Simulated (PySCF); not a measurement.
# HfI₄: a look at the electrons

For HfI₄, the scripts below analyse its density (charges, bond critical points, surface potential), see where an electron leaves and enters and measure its response to a uniform field.

Method: levels as typed in each script, gas phase, geometry from GFN2-xTB; program: PySCF 2.14.0.

## 1. The system as given

SMILES `I[Hf](I)(I)I`, 5 atoms, charge 0, spin multiplicity 1.

Bond lengths: I1–Hf2 2.774 Å, Hf2–I3 2.775 Å, Hf2–I4 2.774 Å, Hf2–I5 2.774 Å. Angles: I1–Hf2–I3 109.4°, I1–Hf2–I4 109.5°, I1–Hf2–I5 109.5°, I3–Hf2–I4 109.5°, I3–Hf2–I5 109.5°, I4–Hf2–I5 109.5°.

As a file:

```mol
HfI4
  3D, bonds by distance, orders not assigned

  5  4  0  0  0  0  0  0  0  0999 V2000
    1.6025   -0.9572   -2.0523 I   0  0
   -0.0008   -0.0002   -0.0001 Hf  0  0
    1.6027    0.9571    2.0523 I   0  0
   -1.6022   -2.0533    0.9567 I   0  0
   -1.6020    2.0535   -0.9566 I   0  0
  1  2  8  0
  2  3  8  0
  2  4  8  0
  2  5  8  0
M  END
```

## 2. Density, bond paths and surface potential (B3LYP/def2-svpd)

Contents of input.py:

```python
import numpy as np
from pyscf import gto, scf, dft
from pyscf.scf import atom_ks, atom_hf
from scipy.linalg import block_diag

def solve(mol, dm0=None, hcore=None):
    mf = (dft.UKS if mol.spin else dft.RKS)(mol, xc='b3lyp')
    mf.grids.level = 3
    mf = mf.density_fit(auxbasis='def2-universal-jkfit')
    mf.conv_tol, mf.max_cycle = 1e-8, 80
    if hcore is not None:
        mf.get_hcore = lambda *args: hcore
    mf.kernel(dm0)
    if not mf.converged:
        mf = mf.newton().run(mf.mo_coeff, mf.mo_occ, max_cycle=30)
    assert mf.converged, 'SCF not converged'
    return mf

mol = gto.M(atom='''
I      1.60252    -0.95716    -2.05228
Hf    -0.00075    -0.00018    -0.00015
I      1.60267     0.95712     2.05234
I     -1.60218    -2.05326     0.95670
I     -1.60200     2.05354    -0.95656
''', basis='def2-svpd', ecp={'Hf': 'def2-svpd', 'I': 'def2-svpd'}, charge=0, spin=0, verbose=4)
mf = solve(mol)
mf.analyze()
# spherically averaged free atoms, for the promolecule
atom_ks.AtomSphAverageRKS.init_guess_by_vsap = lambda self, mol=None: self.init_guess_by_minao(mol)  # core potentials
atm = atom_ks.get_atm_nrks(mol, xc='b3lyp')
pro = block_diag(*[(atm[a[0]][2] * atm[a[0]][3]) @ atm[a[0]][2].T for a in mol._atom])
np.savez('result.npz', e=mf.e_tot, c=mf.mo_coeff, occ=mf.mo_occ, eps=mf.mo_energy, pro=pro, dip=mf.dip_moment(verbose=0), s2=mf.spin_square()[0])
```

Command:

```
> OMP_NUM_THREADS=1 python input.py
```

The log of the run:

```text
[ENV] PYSCF_TMPDIR <dir>
[ENV] PYSCF_MAX_MEMORY 2200
[INPUT] verbose = 4
[INPUT] num. atoms = 5
[INPUT] num. electrons = 112
[INPUT] charge = 0
[INPUT] spin (= nelec alpha-beta = 2S) = 0
[INPUT] symmetry False subgroup None
[INPUT] Mole.unit = angstrom
[INPUT] Symbol           X                Y                Z      unit          X                Y                Z       unit  Magmom
[INPUT]  1 I      1.602520000000  -0.957160000000  -2.052280000000 AA    3.028323909138  -1.808770257389  -3.878247130922 Bohr   0.0
[INPUT]  2 Hf    -0.000750000000  -0.000180000000  -0.000150000000 AA   -0.001417294593  -0.000340150702  -0.000283458919 Bohr   0.0
[INPUT]  3 I      1.602670000000   0.957120000000   2.052340000000 AA    3.028607368057   1.808694668344   3.878360514490 Bohr   0.0
[INPUT]  4 I     -1.602180000000  -2.053260000000   0.956700000000 AA   -3.027681402256  -3.880099062524   1.807900983371 Bohr   0.0
[INPUT]  5 I     -1.602000000000   2.053540000000  -0.956560000000 AA   -3.027341251553   3.880628185839  -1.807636421714 Bohr   0.0

nuclear repulsion = 666.885649529676
number of shells = 65
number of NR pGTOs = 340
number of NR cGTOs = 175
basis = def2-svpd
ecp = {'Hf': 'def2-svpd', 'I': 'def2-svpd'}

******** <class 'pyscf.df.df_jk.DFRKS'> ********
method = DFRKS
initial guess = minao
damping factor = 0
level_shift factor = 0
DIIS = <class 'pyscf.scf.diis.CDIIS'>
diis_start_cycle = 1
diis_space = 8
diis_damp = 0
SCF conv_tol = 1e-08
SCF conv_tol_grad = None
SCF max_cycles = 80
direct_scf = False
XC library pyscf.dft.libxc version 7.0.0
    S. Lehtola, C. Steigemann, M. J.T. Oliveira, and M. A.L. Marques.,  SoftwareX 7, 1–5 (2018)
XC functionals = b3lyp
    P. J. Stephens, F. J. Devlin, C. F. Chabalowski, and M. J. Frisch.,  J. Phys. Chem. 98, 11623 (1994)
radial grids:
    Treutler-Ahlrichs [JCP 102, 346 (1995); DOI:10.1063/1.469408] (M4) radial grids

becke partition: Becke, JCP 88, 2547 (1988); DOI:10.1063/1.454033
pruning grids: <function nwchem_prune at 0xe6c540b0b600>
grids dens level: 3
symmetrized grids: False
atomic radii adjust function: <function treutler_atomic_radii_adjust at 0xe6c540b44540>
small_rho_cutoff = 0
Set gradient conv threshold to 0.0001
Initial guess from minao.
tot grids = 111624
******** <class 'pyscf.df.df.DF'> ********
auxbasis = def2-universal-jkfit
init E= -1098.4009133493
  HOMO = -1.92408001014384  LUMO = -1.65226219642321  gap/eV = 7.39654
cycle= 1 E= -1233.96498760015  delta_E= -136  |g|= 5.83  |ddm|= 20.7

WARN: HOMO -0.0186140204100656 == LUMO -0.0185670085918821

cycle= 2 E= -1226.52747722193  delta_E= 7.44  |g|= 6.58  |ddm|= 18.2
  HOMO = -0.155604129284012  LUMO = -0.0109853868148182  gap/eV = 3.93528
cycle= 3 E= -1236.48371304948  delta_E= -9.96  |g|= 2.67  |ddm|= 9.12
  HOMO = -0.336175069754766  LUMO = -0.22215612957014  gap/eV = 3.10261
cycle= 4 E= -1239.05741211552  delta_E= -2.57  |g|= 1.12  |ddm|=  4.7
  HOMO = -0.266571233101957  LUMO = -0.111056096871169  gap/eV = 4.23178
cycle= 5 E= -1239.4697320655  delta_E= -0.412  |g|= 0.189  |ddm|= 1.57
  HOMO = -0.274815042219673  LUMO = -0.11727243533884  gap/eV = 4.28695
cycle= 6 E= -1239.47929519919  delta_E= -0.00956  |g|= 0.0954  |ddm|= 0.435
  HOMO = -0.281196761387716  LUMO = -0.116774744716282  gap/eV = 4.47415
cycle= 7 E= -1239.48276753786  delta_E= -0.00347  |g|= 0.0133  |ddm|= 0.188
  HOMO = -0.282074837646892  LUMO = -0.116983354290896  gap/eV = 4.49237
cycle= 8 E= -1239.48283264671  delta_E= -6.51e-05  |g|= 0.00354  |ddm|= 0.0266
  HOMO = -0.281967119189313  LUMO = -0.117028985928678  gap/eV = 4.48820
cycle= 9 E= -1239.48283638857  delta_E= -3.74e-06  |g|= 0.00131  |ddm|= 0.00476
  HOMO = -0.281973612391222  LUMO = -0.117060051457571  gap/eV = 4.48753
cycle= 10 E= -1239.48283691825  delta_E= -5.3e-07  |g|= 0.000441  |ddm|= 0.00184
  HOMO = -0.281982844739652  LUMO = -0.117084353006235  gap/eV = 4.48712
cycle= 11 E= -1239.4828369843  delta_E= -6.6e-08  |g|= 0.000118  |ddm|= 0.000757
  HOMO = -0.281988636987925  LUMO = -0.117083945348906  gap/eV = 4.48729
cycle= 12 E= -1239.48283698964  delta_E= -5.34e-09  |g|= 2.06e-05  |ddm|= 0.000219
  HOMO = -0.281986014202876  LUMO = -0.117081911824309  gap/eV = 4.48727
Extra cycle  E= -1239.48283698957  delta_E= 7.23e-11  |g|= 2.52e-05  |ddm|= 7.23e-05
converged SCF energy = -1239.48283698957
**** SCF Summaries ****
Total Energy =                       -1239.482836989569023
Nuclear Repulsion Energy =             666.885649529676243
One-electron Energy =                -3482.797233468994364
Two-electron Energy =                 1576.428746949748984
Two-electron Coulomb Energy =         1671.682977797846661
DFT Exchange-Correlation Energy =      -95.254230848097791
HOMO-LUMO gap [eV] =                     4.487269186104779
**** MO energy ****
MO #1   energy= -6.85851225270324  occ= 2
MO #2   energy= -6.85849125363169  occ= 2
MO #3   energy= -6.8584574802657   occ= 2
MO #4   energy= -6.8584186136137   occ= 2
MO #5   energy= -4.87869261835507  occ= 2
MO #6   energy= -4.87867234908397  occ= 2
MO #7   energy= -4.87864021359118  occ= 2
MO #8   energy= -4.87860283622781  occ= 2
MO #9   energy= -4.87404921140069  occ= 2
MO #10  energy= -4.87404709844659  occ= 2
MO #11  energy= -4.87402782507736  occ= 2
MO #12  energy= -4.87402538987749  occ= 2
MO #13  energy= -4.87399318307109  occ= 2
MO #14  energy= -4.87399089598801  occ= 2
MO #15  energy= -4.87395302578864  occ= 2
MO #16  energy= -4.87395078706278  occ= 2
MO #17  energy= -2.56661586216961  occ= 2
MO #18  energy= -1.92764732942686  occ= 2
MO #19  energy= -1.92762223425241  occ= 2
MO #20  energy= -1.92758592190787  occ= 2
MO #21  energy= -1.92753526083769  occ= 2
MO #22  energy= -1.92575735886282  occ= 2
MO #23  energy= -1.92573663018439  occ= 2
MO #24  energy= -1.92573340069591  occ= 2
MO #25  energy= -1.92571242876313  occ= 2
MO #26  energy= -1.92570358764403  occ= 2
MO #27  energy= -1.92567900928986  occ= 2
MO #28  energy= -1.92566436204944  occ= 2
MO #29  energy= -1.92563956907121  occ= 2
MO #30  energy= -1.92158616403148  occ= 2
MO #31  energy= -1.92156694907675  occ= 2
MO #32  energy= -1.9215639742944   occ= 2
MO #33  energy= -1.92154491256202  occ= 2
MO #34  energy= -1.92152907947281  occ= 2
MO #35  energy= -1.92150967465324  occ= 2
MO #36  energy= -1.92148769087358  occ= 2
MO #37  energy= -1.92146832123143  occ= 2
MO #38  energy= -1.40402625958409  occ= 2
MO #39  energy= -1.40402134034445  occ= 2
MO #40  energy= -1.40401788394677  occ= 2
MO #41  energy= -0.711760316568809 occ= 2
MO #42  energy= -0.703329060742632 occ= 2
MO #43  energy= -0.703296713353305 occ= 2
MO #44  energy= -0.703248302059818 occ= 2
MO #45  energy= -0.373672839634612 occ= 2
MO #46  energy= -0.334704995807124 occ= 2
MO #47  energy= -0.334668780164478 occ= 2
MO #48  energy= -0.334635592938595 occ= 2
MO #49  energy= -0.314006946611872 occ= 2
MO #50  energy= -0.313980774251368 occ= 2
MO #51  energy= -0.305021448896425 occ= 2
MO #52  energy= -0.305010747875284 occ= 2
MO #53  energy= -0.304998974816146 occ= 2
MO #54  energy= -0.282033763954645 occ= 2
MO #55  energy= -0.282014176000078 occ= 2
MO #56  energy= -0.281986014202876 occ= 2
MO #57  energy= -0.117081911824309 occ= 0
...
pop of  2 I 6dyz          0.16407
pop of  2 I 6dz^2         0.15523
pop of  2 I 6dxz          0.15448
pop of  2 I 6dx2-y2       0.02978
pop of  3 I 4s            1.78003
pop of  3 I 5s            1.95415
pop of  3 I 6s            0.04833
pop of  3 I 7s            0.16468
pop of  3 I 8s            0.11993
pop of  3 I 4px           0.03179
pop of  3 I 4py           0.41709
pop of  3 I 4pz           0.41590
pop of  3 I 5px           1.79829
pop of  3 I 5py           1.61475
pop of  3 I 5pz           1.61419
pop of  3 I 6px           0.17096
pop of  3 I 6py           1.56002
pop of  3 I 6pz           1.41297
pop of  3 I 7px           1.62501
pop of  3 I 7py           0.02986
pop of  3 I 7pz           0.03916
pop of  3 I 8px           0.11300
pop of  3 I 8py           0.03306
pop of  3 I 8pz           0.03381
pop of  3 I 4dxy          1.73918
pop of  3 I 4dyz          1.73843
pop of  3 I 4dz^2         1.73876
pop of  3 I 4dxz          1.73799
pop of  3 I 4dx2-y2       1.99868
pop of  3 I 5dxy          0.10710
pop of  3 I 5dyz          0.10658
pop of  3 I 5dz^2         0.10725
pop of  3 I 5dxz          0.10523
pop of  3 I 5dx2-y2       0.00406
pop of  3 I 6dxy          0.15781
pop of  3 I 6dyz          0.15516
pop of  3 I 6dz^2         0.15748
pop of  3 I 6dxz          0.16501
pop of  3 I 6dx2-y2       0.02761
pop of  4 I 4s            1.78003
pop of  4 I 5s            1.95415
pop of  4 I 6s            0.04832
pop of  4 I 7s            0.16468
pop of  4 I 8s            0.11993
pop of  4 I 4px           0.03179
pop of  4 I 4py           0.41709
pop of  4 I 4pz           0.41590
pop of  4 I 5px           1.79829
pop of  4 I 5py           1.61475
pop of  4 I 5pz           1.61419
pop of  4 I 6px           0.17096
pop of  4 I 6py           1.56019
pop of  4 I 6pz           1.41280
pop of  4 I 7px           1.62515
pop of  4 I 7py           0.02985
pop of  4 I 7pz           0.03916
pop of  4 I 8px           0.11299
pop of  4 I 8py           0.03306
pop of  4 I 8pz           0.03381
pop of  4 I 4dxy          1.73918
pop of  4 I 4dyz          1.73843
pop of  4 I 4dz^2         1.73876
pop of  4 I 4dxz          1.73799
pop of  4 I 4dx2-y2       1.99868
pop of  4 I 5dxy          0.10710
pop of  4 I 5dyz          0.10658
pop of  4 I 5dz^2         0.10725
pop of  4 I 5dxz          0.10523
pop of  4 I 5dx2-y2       0.00406
pop of  4 I 6dxy          0.15781
pop of  4 I 6dyz          0.15515
pop of  4 I 6dz^2         0.15748
pop of  4 I 6dxz          0.16501
pop of  4 I 6dx2-y2       0.02760
 ** Mulliken atomic charges  **
charge of    0I =     -0.04094
charge of    1Hf =      0.12888
charge of    2I =     -0.04128
charge of    3I =     -0.02327
charge of    4I =     -0.02339
Dipole moment(X, Y, Z, Debye): -0.00448, -0.00220, -0.00197
Spherically averaged atomic KS for {'I', 'Hf'}

******** <class 'pyscf.scf.atom_ks.AtomSphAverageRKS'> ********
method = AtomSphAverageRKS
initial guess = vsap
damping factor = 0
level_shift factor = 0
diis_start_cycle = 1
diis_space = 12
SCF conv_tol = 1e-09
SCF conv_tol_grad = None
SCF max_cycles = 50
direct_scf = True
direct_scf_tol = 1e-13
XC library pyscf.dft.libxc version 7.0.0
    S. Lehtola, C. Steigemann, M. J.T. Oliveira, and M. A.L. Marques.,  SoftwareX 7, 1–5 (2018)
XC functionals = b3lyp
    P. J. Stephens, F. J. Devlin, C. F. Chabalowski, and M. J. Frisch.,  J. Phys. Chem. 98, 11623 (1994)
radial grids:
    Treutler-Ahlrichs [JCP 102, 346 (1995); DOI:10.1063/1.469408] (M4) radial grids

becke partition: Becke, JCP 88, 2547 (1988); DOI:10.1063/1.454033
pruning grids: <function nwchem_prune at 0xe6c540b0b600>
grids dens level: 3
symmetrized grids: False
atomic radii adjust function: <function treutler_atomic_radii_adjust at 0xe6c540b44540>
User specified grid scheme (100, 434)
small_rho_cutoff = 0
Set gradient conv threshold to 3.16228e-05
tot grids = 22968
init E= 400.369753098481
cycle= 1 E= 370.21410531803  delta_E= -30.2  |g|=    0  |ddm|= 8.28
cycle= 2 E= 369.831401949681  delta_E= -0.383  |g|=    0  |ddm|= 6.63
cycle= 3 E= 369.172702676193  delta_E= -0.659  |g|=    0  |ddm|= 2.75
cycle= 4 E= 369.159379402531  delta_E= -0.0133  |g|=    0  |ddm|= 1.03
cycle= 5 E= 369.146735113926  delta_E= -0.0126  |g|=    0  |ddm|= 0.489
cycle= 6 E= 369.146393860795  delta_E= -0.000341  |g|=    0  |ddm|= 0.158
cycle= 7 E= 369.146082384187  delta_E= -0.000311  |g|=    0  |ddm|= 0.0782
cycle= 8 E= 369.146074512981  delta_E= -7.87e-06  |g|=    0  |ddm|= 0.0238
cycle= 9 E= 369.146067417181  delta_E= -7.1e-06  |g|=    0  |ddm|= 0.0119
cycle= 10 E= 369.146067236263  delta_E= -1.81e-07  |g|=    0  |ddm|= 0.0036
cycle= 11 E= 369.146067073471  delta_E= -1.63e-07  |g|=    0  |ddm|= 0.0018
cycle= 12 E= 369.146067069316  delta_E= -4.16e-09  |g|=    0  |ddm|= 0.000546
cycle= 13 E= 369.146067065465  delta_E= -3.85e-09  |g|=    0  |ddm|= 0.000193
cycle= 14 E= 369.146067065401  delta_E= -6.47e-11  |g|=    0  |ddm|= 1.96e-05
Extra cycle  E= 369.146067065396  delta_E= -4.6e-12  |g|=    0  |ddm|= 1.89e-05
Atomic HF for atom  I  converged. SCF energy = 369.146067065396

******** <class 'pyscf.scf.atom_ks.AtomSphAverageRKS'> ********
method = AtomSphAverageRKS
initial guess = vsap
damping factor = 0
level_shift factor = 0
diis_start_cycle = 1
diis_space = 12
SCF conv_tol = 1e-09
SCF conv_tol_grad = None
SCF max_cycles = 50
direct_scf = True
direct_scf_tol = 1e-13
XC library pyscf.dft.libxc version 7.0.0
    S. Lehtola, C. Steigemann, M. J.T. Oliveira, and M. A.L. Marques.,  SoftwareX 7, 1–5 (2018)
XC functionals = b3lyp
    P. J. Stephens, F. J. Devlin, C. F. Chabalowski, and M. J. Frisch.,  J. Phys. Chem. 98, 11623 (1994)
radial grids:
    Treutler-Ahlrichs [JCP 102, 346 (1995); DOI:10.1063/1.469408] (M4) radial grids

becke partition: Becke, JCP 88, 2547 (1988); DOI:10.1063/1.454033
pruning grids: <function nwchem_prune at 0xe6c540b0b600>
grids dens level: 3
symmetrized grids: False
atomic radii adjust function: <function treutler_atomic_radii_adjust at 0xe6c540b44540>
User specified grid scheme (100, 434)
small_rho_cutoff = 0
Set gradient conv threshold to 3.16228e-05
tot grids = 23792
init E= 631.453683700428
cycle= 1 E= 619.175033302565  delta_E= -12.3  |g|=    0  |ddm|= 6.45
cycle= 2 E= 619.160528228951  delta_E= -0.0145  |g|=    0  |ddm|= 2.54
cycle= 3 E= 619.09567907076  delta_E= -0.0648  |g|=    0  |ddm|= 1.04
cycle= 4 E= 619.095504268596  delta_E= -0.000175  |g|=    0  |ddm|= 0.234
cycle= 5 E= 619.095084239958  delta_E= -0.00042  |g|=    0  |ddm|= 0.0931
cycle= 6 E= 619.095082812035  delta_E= -1.43e-06  |g|=    0  |ddm|= 0.0189
cycle= 7 E= 619.09507925128  delta_E= -3.56e-06  |g|=    0  |ddm|= 0.00858
cycle= 8 E= 619.09507924237  delta_E= -8.91e-09  |g|=    0  |ddm|= 0.00147
cycle= 9 E= 619.095079219908  delta_E= -2.25e-08  |g|=    0  |ddm|= 0.000684
cycle= 10 E= 619.095079219853  delta_E= -5.41e-11  |g|=    0  |ddm|= 0.00011
Extra cycle  E= 619.095079219817  delta_E= -3.64e-11  |g|=    0  |ddm|= 8.97e-05
Atomic HF for atom  Hf  converged. SCF energy = 619.095079219817
```

Wall time 46 s (1 thread of Arm Neoverse V1, shared host); peak memory 0.75 GiB.

The free atoms at the end serve only for the promolecule density; their printed energies are not used.

## 3. Analysis of result.npz

Deformation density: the molecule less spherical free atoms.

Hf2–I4, Hf2–I5, I1–Hf2 and Hf2–I3: +0.08 e/Å³ at the bond critical point (bond length 2.77 Å). In all, 1.1 electrons are displaced relative to the promolecule. A small or negative value marks a very polar bond or one between electron-rich atoms, whose free-atom densities already overlap strongly.

The highest Hirshfeld charge is on Hf2 (+0.47 e), the lowest on I1, I3, I4 and I5 (−0.12 e).

Topology of the density (QTAIM).

5 nuclei, 4 bond, 0 ring and 0 cage critical points: 5 − 4 + 0 − 0 = 1, as the Poincaré–Hopf relation requires.

```json
{"bond": "Hf2–I4 (×4)", "length (Å)": "2.774", "ρ (a.u.)": "0.059", "∇²ρ (a.u.)": "+0.06", "ε": "0.00", "H (a.u.)": "−0.016"}
```

Polar or intermediate (positive Laplacian, negative energy density H): ρ = 0.059, ∇²ρ = +0.06, H = −0.016 a.u.

On the 0.001 a.u. surface of the density.

The lowest local ionisation energy is 8.6 eV, 2.5 Å from I1, and at symmetry-equivalent points. For comparison, the highest occupied orbital lies at −7.7 eV.

About 250 Å³; the dipole moment is 0.0 D.

(Continued in part 2 of 3.)
